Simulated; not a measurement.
# C3H4OSi: single points with varied inputs, part 2 of 2

Gaussian basis; the settings change from run to run. Earlier steps stand in the parts before.

## 7. RPBE/6-31G

Options: density fitting with def2-universal-jkfit, D3(BJ) dispersion.

File in.yaml:

```yaml
crystal:
  periodic: [false, false, false]
  atoms:
    - {symbol: C, position_ang: [-1.170892, 1.061365, -0.531643]}
    - {symbol: C, position_ang: [-0.227398, 0.212448, -0.133956]}
    - {symbol: Si, position_ang: [0.635036, -0.961412, 1.021319]}
    - {symbol: C, position_ang: [1.022004, -0.299240, -0.719741]}
    - {symbol: O, position_ang: [1.657080, -0.189640, -1.727103]}
    - {symbol: H, position_ang: [-1.114739, 1.544145, -1.504747]}
    - {symbol: H, position_ang: [-2.026447, 1.305732, 0.091823]}
    - {symbol: H, position_ang: [0.040490, -2.304260, 1.241159]}
    - {symbol: H, position_ang: [1.273363, -0.415339, 2.245791]}
basis:
  gaussian: {orbitals: 6-31G, fitting: {mean_field: def2-universal-jkfit}}
hamiltonian: {xc: {name: RPBE}, dispersion: d3bj}
```

Launch:

```
$ dft run in.yaml --threads 2 --pin off --events-out ev --progress --plain --max-ram 4352MiB
```

The program printed:

```text
Functional definition: RPBE
  name "RPBE"
  cite "Hammer, Hansen & Nørskov, Phys. Rev. B 59, 7413 (1999) doi:10.1103/PhysRevB.59.7413"
  cite "Perdew, Burke & Ernzerhof, Phys. Rev. Lett. 77, 3865 (1996) doi:10.1103/PhysRevLett.77.3865"
  parameter kappa = 0.804
  parameter beta = 0.06672455060314922
  exchange = rpbe_x(kappa = kappa, mu = beta*pi^2/3)
  correlation = pbe_c(beta = beta)
502 factors; integrals over basis functions are off by at most 7.6e-2 eV
mean field evaluation 1: about -13087.7749 eV, gradient 5.2e1 eV
mean field evaluation 2: about -13052.5704 eV, gradient 1.2e2 eV
mean field evaluation 4: about -13094.0840 eV, gradient 1.3e1 eV
mean field evaluation 8: about -13094.5897 eV, gradient 2.5e-1 eV
mean field evaluation 16: about -13094.5887 eV, gradient 1.6e-5 eV
mean field -13094.58867610 eV, -481.2172580159 hartree, gradient 1.6e-5 eV, S^2 0.000000; 0 other end points of the search recorded, 0 dependent functions left out
reference -13094.58870680 eV, -481.2172591437 hartree; 22, 22 occupied and 35, 35 virtual orbitals, 502 factors
Total energy: -13095.73188103 eV, -481.2592700219 hartree
```

Wall time 0.65 s (2 threads of Arm Neoverse V2, shared host).

## 8. PBE0/6-31++G**

Edit in.yaml of step 7 so:

```diff
@@ -13,3 +13,3 @@
 basis:
-  gaussian: {orbitals: 6-31G, fitting: {mean_field: def2-universal-jkfit}}
-hamiltonian: {xc: {name: RPBE}, dispersion: d3bj}
+  gaussian: {orbitals: "6-31++G**"}
+hamiltonian: {xc: {name: PBE0}}
```

The command is unchanged.

The program printed:

```text
Functional definition: PBE0
  name "PBE0"
  cite "Adamo & Barone, J. Chem. Phys. 110, 6158 (1999) doi:10.1063/1.478522"
  cite "Perdew, Burke & Ernzerhof, Phys. Rev. Lett. 77, 3865 (1996) doi:10.1103/PhysRevLett.77.3865"
  parent pbe
  parameter a = 0.25
  parameter kappa = 0.804
  parameter beta = 0.06672455060314922
  exchange = (1 - a)*pbe_x(kappa = kappa, mu = beta*pi^2/3) + a*exact_x
  correlation = pbe_c(beta = beta)
1244 factors; their error is unknown
mean field evaluation 1: about -13079.9658 eV, gradient 5.7e1 eV
mean field evaluation 2: about -13064.5092 eV, gradient 9.3e1 eV
mean field evaluation 4: about -13087.8763 eV, gradient 1.2e1 eV
mean field evaluation 8: about -13088.1933 eV, gradient 2.9e-1 eV
mean field evaluation 16: about -13088.2182 eV, gradient 8.4e-5 eV
mean field -13088.21820407 eV, -480.9831474866 hartree, gradient 8.4e-5 eV, S^2 0.000000; 0 other end points of the search recorded, 0 dependent functions left out
reference -13088.21827142 eV, -480.9831499615 hartree; 22, 22 occupied and 101, 101 virtual orbitals, 1244 factors
Total energy: -13088.21827142 eV, -480.9831499615 hartree
```

Wall time 1.9 s (2 threads of Arm Neoverse V2, shared host).

## 9. CCSD(T)/6-31G

Set apart from the defaults: charge +1, multiplicity 2, atoms shaken by 0.03 Å, correlated electrons set to outside_noble_gas.

File in.yaml:

```yaml
crystal:
  periodic: [false, false, false]
  atoms:
    - {symbol: C, position_ang: [-1.176482, 1.079557, -0.580486]}
    - {symbol: C, position_ang: [-0.178666, 0.207520, -0.138510]}
    - {symbol: Si, position_ang: [0.598094, -1.016198, 0.991413]}
    - {symbol: C, position_ang: [1.003765, -0.247782, -0.720781]}
    - {symbol: O, position_ang: [1.702883, -0.187952, -1.734024]}
    - {symbol: H, position_ang: [-1.093512, 1.526508, -1.458213]}
    - {symbol: H, position_ang: [-2.034075, 1.303145, 0.076545]}
    - {symbol: H, position_ang: [0.042677, -2.290658, 1.262324]}
    - {symbol: H, position_ang: [1.263360, -0.417404, 2.207696]}
basis:
  gaussian: {orbitals: 6-31G}
total_charge: 1
magnetization: {spin_polarized: true, initial_magnetization: 1}
hamiltonian: {xc: {name: HF}}
correlation: {method: ccsd_t, electrons: outside_noble_gas}
```

Launched as before.

The program printed (excerpt; [...] marks lines left out):

```text
Functional definition: HF
  name "HF"
  cite "Fock, Z. Phys. 61, 126 (1930) doi:10.1007/BF01340294"
  parent pbe
[...]
724 factors; integrals over basis functions are off by at most 2.3e-4 eV
[...]
mean field -13039.06782621 eV, -479.1769044156 hartree, gradient 6.3e-6 eV, S^2 0.982774; 10 other end points of the search recorded, 0 dependent functions left out
determinant -13039.06782621 eV, -479.1769044156 hartree, with singles and doubles -13051.27317589 eV, -479.6254427434 hartree
determinant -13036.18907654 eV, -479.0711123167 hartree, with singles and doubles -13048.24766084 eV, -479.5142571159 hartree
determinant -13035.61988044 eV, -479.0501947456 hartree, with singles and doubles -13046.96856919 eV, -479.4672513649 hartree
9 core orbitals not correlated: weight in the atoms' cores, before any rotation towards them, 1.000 or more for the frozen orbitals, at most 0.000 for the correlated occupied ones
reference -13039.06782621 eV, -479.1769044156 hartree; 13, 12 occupied and 35, 36 virtual orbitals, 724 factors
second order -10.72502642 eV of doubles, -0.00000000 eV of singles
cycle   1  -12.20690430 eV  change   -1.6e-3 eV  update   6.1e-3
[...]
cycle   9  -12.22347209 eV  change    4.9e-6 eV  update   2.9e-5
perturbative correction -0.49911032 eV, -0.0183419658 hartree
Total energy: -13051.79040862 eV, -479.6444506954 hartree
```

Run time: 9 s. Hardware: 2 threads of Arm Neoverse V2, shared host.

⟨S²⟩ 0.983, T1 0.049 (high: a single determinant is a poor start). The spin excess of 0.23 shows a contaminated determinant.

## 10. wB97M-V/6-31++G**

Options: a grid of angular degree 47, finite nuclei.

File in.yaml:

```yaml
crystal:
  periodic: [false, false, false]
  atoms:
    - {symbol: C, position_ang: [-1.170892, 1.061365, -0.531643]}
    - {symbol: C, position_ang: [-0.227398, 0.212448, -0.133956]}
    - {symbol: Si, position_ang: [0.635036, -0.961412, 1.021319]}
    - {symbol: C, position_ang: [1.022004, -0.299240, -0.719741]}
    - {symbol: O, position_ang: [1.657080, -0.189640, -1.727103]}
    - {symbol: H, position_ang: [-1.114739, 1.544145, -1.504747]}
    - {symbol: H, position_ang: [-2.026447, 1.305732, 0.091823]}
    - {symbol: H, position_ang: [0.040490, -2.304260, 1.241159]}
    - {symbol: H, position_ang: [1.273363, -0.415339, 2.245791]}
basis:
  gaussian: {orbitals: "6-31++G**", final_grid: {core_spheres: 20, valence_spheres: 16, degree: 47}, nuclear_model: gaussian}
hamiltonian: {xc: {name: wB97M-V}}
output: {forces: true}
```

Launched as before.

The program printed (excerpt; [...] marks lines left out):

```text
Functional definition: wB97M-V
  name "wB97M-V"
  cite "Mardirossian & Head-Gordon, J. Chem. Phys. 144, 214110 (2016) doi:10.1063/1.4952647"
  cite "Becke, J. Chem. Phys. 107, 8554 (1997) doi:10.1063/1.475007"
  cite "Vydrov & Van Voorhis, J. Chem. Phys. 133, 244103 (2010) doi:10.1063/1.3521275"
  # Of w^i u^j: cxij and so on, Table III.
[...]
  gx(w, u) = 1 - cx + cx01*u + cx10*w
  gss(w, u) = css00 + css04*u^4 + css10*w + css20*w^2 + css43*w^4*u^3
  gos(w, u) = cos00 + cos10*w + (cos20 + cos21*u)*w^2 + (cos60 + cos61*u)*w^6
[...]
      + integral(e_c_pw_mod_opposite_spin*gos(b97_w_opposite, b97_u_opposite)) + vv10(b, c)
1094 factors; integrals over basis functions are off by at most 1.1e-3 eV
311 factors; integrals over basis functions are off by at most 1.8e-5 eV
[...]
Total energy: -13095.02293377 eV, -481.2332166907 hartree
Atom 0 at    -1.170892     1.061365    -0.531643 Å, force    -0.197942     0.185013    -0.100113 eV/Å
Atom 1 at    -0.227398     0.212448    -0.133956 Å, force    -0.167497     0.054919     0.108351 eV/Å
Atom 2 at     0.635036    -0.961412     1.021319 Å, force     0.028160    -0.227629     0.385769 eV/Å
Atom 3 at     1.022004    -0.299240    -0.719741 Å, force    -0.204914    -0.185404     0.610287 eV/Å
Atom 4 at     1.657080    -0.189640    -1.727103 Å, force     0.517872     0.097328    -0.834403 eV/Å
Atom 5 at    -1.114739     1.544145    -1.504747 Å, force     0.009947     0.020705    -0.050954 eV/Å
Atom 6 at    -2.026447     1.305732     0.091823 Å, force    -0.029786     0.001104     0.032463 eV/Å
Atom 7 at     0.040490    -2.304260     1.241159 Å, force     0.062862     0.090657    -0.041356 eV/Å
Atom 8 at     1.273363    -0.415339     2.245791 Å, force    -0.018702    -0.036692    -0.110045 eV/Å
Dipole moment:    -0.473035     0.071318     0.467191 e Å
```

Run time: 8.5 s. Hardware: 2 threads of Arm Neoverse V2, shared host.

Largest force 0.987 eV/Å, dipole 3.21 D.

## 11. All runs side by side

```
               level  charge  multiplicity  geometry  functions  energy (eV)    time
      B2PLYP/cc-pVTZ       0             1   relaxed        210   -13092.452    23 s
    r2SCAN50/pcseg-2       0             1   relaxed        210   -13094.468   7.5 s
  revPBE/def2-mTZVPP       0             1    shaken        128   -13092.590     2 s
r2SCANh/ANO-RCC-VTZP       1             2    scaled        210   -13106.339    33 s
  r2SCAN/aug-cc-pVDZ       0             1   relaxed        155   -13092.826   7.5 s
          RPBE/6-31G       0             1   relaxed         57   -13095.732  0.65 s
      PBE0/6-31++G**       0             1   relaxed        123   -13088.218   1.9 s
       CCSD(T)/6-31G       1             2    shaken         57   -13051.790     9 s
   wB97M-V/6-31++G**       0             1   relaxed        123   -13095.023   8.5 s
```

## 12. Summary of results

This closing draws on all 2 parts.

```
                                         quantity                       value
                                             runs                           9
                                         quickest          RPBE/6-31G, 0.65 s
                                          slowest  r2SCANh/ANO-RCC-VTZP, 33 s
spread of total energies, same state and geometry                      7.5 eV
                  dipole, same state and geometry              2.99 to 3.40 D
```

Run time spans a factor of 51, from RPBE/6-31G to r2SCANh/ANO-RCC-VTZP. The jobs differ in tasks and options as well as level. Total energies at one charge and spin differ by 8 eV between levels, so only differences within one level mean anything. At the PBE0-D4/def2-TZVP geometry and in the same state, runs without warnings or point charges leave forces up to 1.27 eV/Å (r2SCAN50/pcseg-2), against 13.8 eV/Å where the atoms were moved. At that geometry and state the dipole changes by 13 % between the lowest and highest value.
